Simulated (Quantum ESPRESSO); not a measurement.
# InAg (P1) in Quantum ESPRESSO: convergence with smearing width

Aim: find how far smearing width must go before the results for InAg settle, at PBEsol. This setting moves, with any that are tied to it; all else stays.

Everything below comes from runs of Quantum ESPRESSO 7.5. Logs are shortened: lines on timing, memory, paths and dates and some standing lists are left out, and cuts for length are marked.

### 1 The cell of the first run

The typed cell holds 2 atoms: a = 3.465 Å, b = 3.465 Å, c = 3.465 Å, α = 90.00°, β = 90.00°, γ = 90.00°.

The cell comes from a database or a generator and needn't be the stable form of this composition.

The cell isn't the ideal one: atoms moved at random, drawn with an rms of 0.02 Å.

### 2 With smearing width 0.5 eV

File pw.in:

```
&CONTROL
  calculation = 'scf'
  prefix = 'pwscf'
  outdir = './tmp'
  pseudo_dir = './pseudo'
  tprnfor = .true.
  tstress = .true.
  disk_io = 'nowf'
/
&SYSTEM
  ibrav = 0
  nat = 2
  ntyp = 2
  ecutwfc = 82
  nbnd = 24
  occupations = 'smearing'
  smearing = 'mv'
  degauss = 0.03674932
/
&ELECTRONS
  conv_thr = 4d-10
  electron_maxstep = 120
  mixing_beta = 0.5
/
ATOMIC_SPECIES
In   114.8180 In.upf
Ag   107.8682 Ag.upf
CELL_PARAMETERS angstrom
   3.4647886600    0.0000000000    0.0000000000
   0.0000000000    3.4647886600    0.0000000000
   0.0000000000    0.0000000000    3.4647886600
ATOMIC_POSITIONS crystal
In     0.4964690000    0.5011750000    0.5011860000
Ag    -0.0007520000    0.0009770000    0.0001470000
K_POINTS automatic
6 6 6 0 0 0
```

Potentials or basis: PseudoDojo 0.4.1 SR PBEsol standard.

The run is started by

```console
> OMP_NUM_THREADS=1 pw.x -in pw.in > pw.out
```

Run time: 56 s. Hardware: 1 thread of Intel Xeon 6975P-C (Granite Rapids), shared host; peak memory 0.2 GiB.

Results:

* Free energy: -6018.9963 eV
* Pressure: -2.7 GPa
* Largest force: 0.019 eV/Å
* Band gap on the k mesh: none (metal or under the smearing width)

### 3 With smearing width 0.3 eV

pw.in, as its differences from that of step 2:

```diff
@@ -17,3 +17,3 @@
   smearing = 'mv'
-  degauss = 0.03674932
+  degauss = 0.02204959
 /
```

Potentials or basis: PseudoDojo 0.4.1 SR PBEsol standard.

The run is started by

```console
> OMP_NUM_THREADS=1 pw.x -in pw.in > pw.out
```

Run time: 58 s. Hardware: 1 thread of Intel Xeon 6975P-C (Granite Rapids), shared host; peak memory 0.2 GiB.

What came out:

```yaml
Free_energy: -6018.9920 eV
Pressure: -2.5 GPa
Largest_force: 0.019 eV/Å
Band_gap_on_the_k_mesh: none (metal or under the smearing width)
```

### 4 With smearing width 0.2 eV

pw.in, as its differences from that of step 3:

```diff
@@ -17,3 +17,3 @@
   smearing = 'mv'
-  degauss = 0.02204959
+  degauss = 0.01469973
 /
```

The run is started by

```console
> OMP_NUM_THREADS=1 pw.x -in pw.in > pw.out
```

It took 57 s on 1 thread of Intel Xeon 6975P-C (Granite Rapids), shared host; peak memory 0.2 GiB.

Results:

```
Free energy            : -6018.9904 eV
Pressure               : -2.3 GPa
Largest force          : 0.020 eV/Å
Band gap on the k mesh : none (metal or under the smearing width)
```

### 5 With smearing width 0.136 eV

pw.in, as its differences from that of step 4:

```diff
@@ -17,3 +17,3 @@
   smearing = 'mv'
-  degauss = 0.01469973
+  degauss = 0.00999582
 /
```

The run is started by

```console
> OMP_NUM_THREADS=1 pw.x -in pw.in > pw.out
```

It took 58 s on 1 thread of Intel Xeon 6975P-C (Granite Rapids), shared host; peak memory 0.2 GiB.

Results:

| Property | Result |
| --- | --- |
| Free energy | -6018.9901 eV |
| Pressure | -2.1 GPa |
| Largest force | 0.020 eV/Å |
| Band gap on the k mesh | none (metal or under the smearing width) |

### 6 With smearing width 0.1 eV

pw.in, as its differences from that of step 5:

```diff
@@ -17,3 +17,3 @@
   smearing = 'mv'
-  degauss = 0.00999582
+  degauss = 0.00734986
 /
```

Potentials or basis: PseudoDojo 0.4.1 SR PBEsol standard.

The run is started by

```console
> OMP_NUM_THREADS=1 pw.x -in pw.in > pw.out
```

Run time: 57 s. Hardware: 1 thread of Intel Xeon 6975P-C (Granite Rapids), shared host; peak memory 0.2 GiB.

The run converged. Its results:

| Item | Value |
| --- | --- |
| Free energy | -6018.9901 eV |
| Pressure | -2.1 GPa |
| Largest force | 0.020 eV/Å |
| Band gap on the k mesh | none (metal or under the smearing width) |

### 7 With smearing width 0.05 eV

pw.in, as its differences from that of step 6:

```diff
@@ -17,3 +17,3 @@
   smearing = 'mv'
-  degauss = 0.00734986
+  degauss = 0.00367493
 /
```

The run is started by

```console
> OMP_NUM_THREADS=1 pw.x -in pw.in > pw.out
```

Run time: 59 s. Hardware: 1 thread of Intel Xeon 6975P-C (Granite Rapids), shared host; peak memory 0.19 GiB.

It converged, with:

```
Free energy            : -6018.9901 eV
Pressure               : -2.1 GPa
Largest force          : 0.020 eV/Å
Band gap on the k mesh : none (metal or under the smearing width)
```

### 8 With smearing width 0.025 eV

pw.in, as its differences from that of step 7:

```diff
@@ -17,3 +17,3 @@
   smearing = 'mv'
-  degauss = 0.00367493
+  degauss = 0.00183747
 /
```

The run is started by

```console
> OMP_NUM_THREADS=1 pw.x -in pw.in > pw.out
```

It took 57 s on 1 thread of Intel Xeon 6975P-C (Granite Rapids), shared host; peak memory 0.2 GiB.

Results (log left out):

- Free energy: -6018.9900 eV
- Pressure: -2.1 GPa
- Largest force: 0.020 eV/Å
- Band gap on the k mesh: none (metal or under the smearing width)

### 9 With smearing width 0.01 eV

pw.in, as its differences from that of step 8:

```diff
@@ -17,3 +17,3 @@
   smearing = 'mv'
-  degauss = 0.00183747
+  degauss = 0.00073499
 /
```

Potentials or basis: PseudoDojo 0.4.1 SR PBEsol standard.

The run is started by

```console
> OMP_NUM_THREADS=1 pw.x -in pw.in > pw.out
```

pw.out:

```text
This program is part of the open-source Quantum ESPRESSO suite
     for quantum simulation of materials; please cite
[... 6 lines left out ...]
     --------------------
     sticks:   dense  smooth     PW     G-vecs:    dense   smooth      PW
     Sum        1117    1117    341                28257    28257    4625

     Using Slab Decomposition

     bravais-lattice index     =            0
     lattice parameter (alat)  =       6.5475  a.u.
     unit-cell volume          =     280.6899 (a.u.)^3
     number of atoms/cell      =            2
     number of atomic types    =            2
     number of electrons       =        32.00
     number of Kohn-Sham states=           24
     kinetic-energy cutoff     =      82.0000  Ry
     charge density cutoff     =     328.0000  Ry
     scf convergence threshold =      4.0E-10
     mixing beta               =       0.5000
     number of iterations used =            8  plain     mixing
     Exchange-correlation= PBESOL
                           (   1   4  10   8   0   0   0)

     celldm(1)=   6.547502  celldm(2)=   0.000000  celldm(3)=   0.000000
     celldm(4)=   0.000000  celldm(5)=   0.000000  celldm(6)=   0.000000

     crystal axes: (cart. coord. in units of alat)
               a(1) = (   1.000000   0.000000   0.000000 )
               a(2) = (   0.000000   1.000000   0.000000 )
               a(3) = (   0.000000   0.000000   1.000000 )

     reciprocal axes: (cart. coord. in units 2 pi/alat)
               b(1) = (  1.000000  0.000000  0.000000 )
               b(2) = (  0.000000  1.000000  0.000000 )
               b(3) = (  0.000000  0.000000  1.000000 )

     PseudoPot. # 1 for In read from file:
     In.upf
     Pseudo is Norm-conserving + core correction, Zval = 13.0
     Generated using ONCVPSP code by D. R. Hamann
     Using radial grid of 1940 points,  6 beta functions with:
                l(1) =   0
                l(2) =   0
                l(3) =   1
                l(4) =   1
                l(5) =   2
                l(6) =   2

     PseudoPot. # 2 for Ag read from file:
     Ag.upf
     Pseudo is Norm-conserving + core correction, Zval = 19.0
     Generated using ONCVPSP code by D. R. Hamann
     Using radial grid of 1538 points,  6 beta functions with:
                l(1) =   0
                l(2) =   0
                l(3) =   1
                l(4) =   1
                l(5) =   2
                l(6) =   2

     atomic species   valence    mass     pseudopotential
     In               13.00   114.81800     In( 1.00)
     Ag               19.00   107.86820     Ag( 1.00)

     No symmetry found

   Cartesian axes

     site n.     atom                  positions (alat units)
         1        In     tau(   1) = (   0.4964690   0.5011750   0.5011860  )
         2        Ag     tau(   2) = (  -0.0007520   0.0009770   0.0001470  )

     number of k points=   112  Marzari-Vanderbilt smearing, width (Ry)=  0.0007

     Number of k-points >= 100: set verbosity='high' to print them.

     Dense  grid:    28257 G-vectors     FFT dimensions: (  40,  40,  40)

     Initial potential from superposition of free atoms

     starting charge      31.9961, renormalised to      32.0000
     Starting wfcs are   19 randomized atomic wfcs +    5 random wfcs

     Self-consistent Calculation

     iteration #  1     ecut=    82.00 Ry     beta= 0.50
     Davidson diagonalization with overlap
     ethr =  1.00E-02,  avg # of iterations =  3.8

     Threshold (ethr) on eigenvalues was too large:
     Diagonalizing with lowered threshold

     Davidson diagonalization with overlap
     ethr =  3.39E-04,  avg # of iterations =  2.0

     total energy              =    -442.34620818 Ry
     estimated scf accuracy    <       0.11247712 Ry

     iteration #  2     ecut=    82.00 Ry     beta= 0.50
     Davidson diagonalization with overlap
     ethr =  3.51E-04,  avg # of iterations =  2.1

     total energy              =    -442.37919380 Ry
     estimated scf accuracy    <       0.04545383 Ry

     iteration #  3     ecut=    82.00 Ry     beta= 0.50
     Davidson diagonalization with overlap
     ethr =  1.42E-04,  avg # of iterations =  2.3

     total energy              =    -442.38752890 Ry
     estimated scf accuracy    <       0.00071828 Ry

     iteration #  4     ecut=    82.00 Ry     beta= 0.50
     Davidson diagonalization with overlap
     ethr =  2.24E-06,  avg # of iterations =  5.0

     total energy              =    -442.38758485 Ry
     estimated scf accuracy    <       0.00008728 Ry

     iteration #  5     ecut=    82.00 Ry     beta= 0.50
     Davidson diagonalization with overlap
     ethr =  2.73E-07,  avg # of iterations =  2.6

     total energy              =    -442.38759791 Ry
     estimated scf accuracy    <       0.00000151 Ry

     iteration #  6     ecut=    82.00 Ry     beta= 0.50
     Davidson diagonalization with overlap
     ethr =  4.73E-09,  avg # of iterations =  3.8

     total energy              =    -442.38759850 Ry
     estimated scf accuracy    <       0.00000009 Ry

     iteration #  7     ecut=    82.00 Ry     beta= 0.50
     Davidson diagonalization with overlap
     ethr =  2.90E-10,  avg # of iterations =  2.4

     total energy              =    -442.38759852 Ry
     estimated scf accuracy    <          6.9E-09 Ry

     iteration #  8     ecut=    82.00 Ry     beta= 0.50
     Davidson diagonalization with overlap
     ethr =  2.15E-11,  avg # of iterations =  2.2

     total energy              =    -442.38759852 Ry
     estimated scf accuracy    <          5.1E-10 Ry

     iteration #  9     ecut=    82.00 Ry     beta= 0.50
     Davidson diagonalization with overlap
     ethr =  1.58E-12,  avg # of iterations =  2.4

     End of self-consistent calculation

     Number of k-points >= 100: set verbosity='high' to print the bands.

     the Fermi energy is    13.9062 ev

!    total energy              =    -442.38759852 Ry
     estimated scf accuracy    <          1.2E-11 Ry
     smearing contrib. (-TS)   =      -0.00000268 Ry
     internal energy E=F+TS    =    -442.38759584 Ry

     The total energy is F=E-TS. E is the sum of the following terms:
     one-electron contribution =    -173.94057470 Ry
     hartree contribution      =     107.39446401 Ry
     xc contribution           =     -85.66746334 Ry
     ewald contribution        =    -290.17402180 Ry

     convergence has been achieved in   9 iterations

     Forces acting on atoms (cartesian axes, Ry/au):

     atom    1 type  1   force =     0.00073369   -0.00005164   -0.00027447
     atom    2 type  2   force =    -0.00073369    0.00005164    0.00027447

     Total force =     0.001110     Total SCF correction =     0.000003

     Computing stress (Cartesian axis) and pressure

          total   stress  (Ry/bohr**3)                   (kbar)     P=      -20.84
  -0.00014164  -0.00000006  -0.00000032          -20.84       -0.01       -0.05
  -0.00000006  -0.00014165   0.00000002           -0.01      -20.84        0.00
  -0.00000032   0.00000002  -0.00014165           -0.05        0.00      -20.84

=------------------------------------------------------------------------------=
   JOB DONE.
=------------------------------------------------------------------------------=
```

Run time: 58 s. Hardware: 1 thread of Intel Xeon 6975P-C (Granite Rapids), shared host; peak memory 0.2 GiB.

What came out:

```
Free energy            : -6018.9899 eV
Pressure               : -2.1 GPa
Largest force          : 0.020 eV/Å
Band gap on the k mesh : none (metal or under the smearing width)
```

### 10 Result

```csv
smearing width,"energy less the tightest run, at zero smearing (meV/atom)",pressure (GPa),SCF cycles,CPU time (s),peak memory (GiB)
0.5 eV,-3.20,-2.75,9,56,0.2
0.3 eV,-1.06,-2.51,9,58,0.2
0.2 eV,-0.24,-2.26,9,57,0.2
0.136 eV,-0.08,-2.13,9,58,0.2
0.1 eV,-0.11,-2.09,9,57,0.2
0.05 eV,-0.07,-2.08,9,59,0.19
0.025 eV,-0.03,-2.08,9,57,0.2
0.01 eV,0.00,-2.08,9,58,0.2
```

Against the tightest run, the energy stays within 1 meV/atom from 0.2 eV on; the pressure stays within 0.1 GPa from 0.136 eV on. Narrower smearing needs a denser k mesh, so at a fixed mesh the narrowest width isn't the most accurate. The tightest run that finished is the yardstick and may itself not be fully converged.
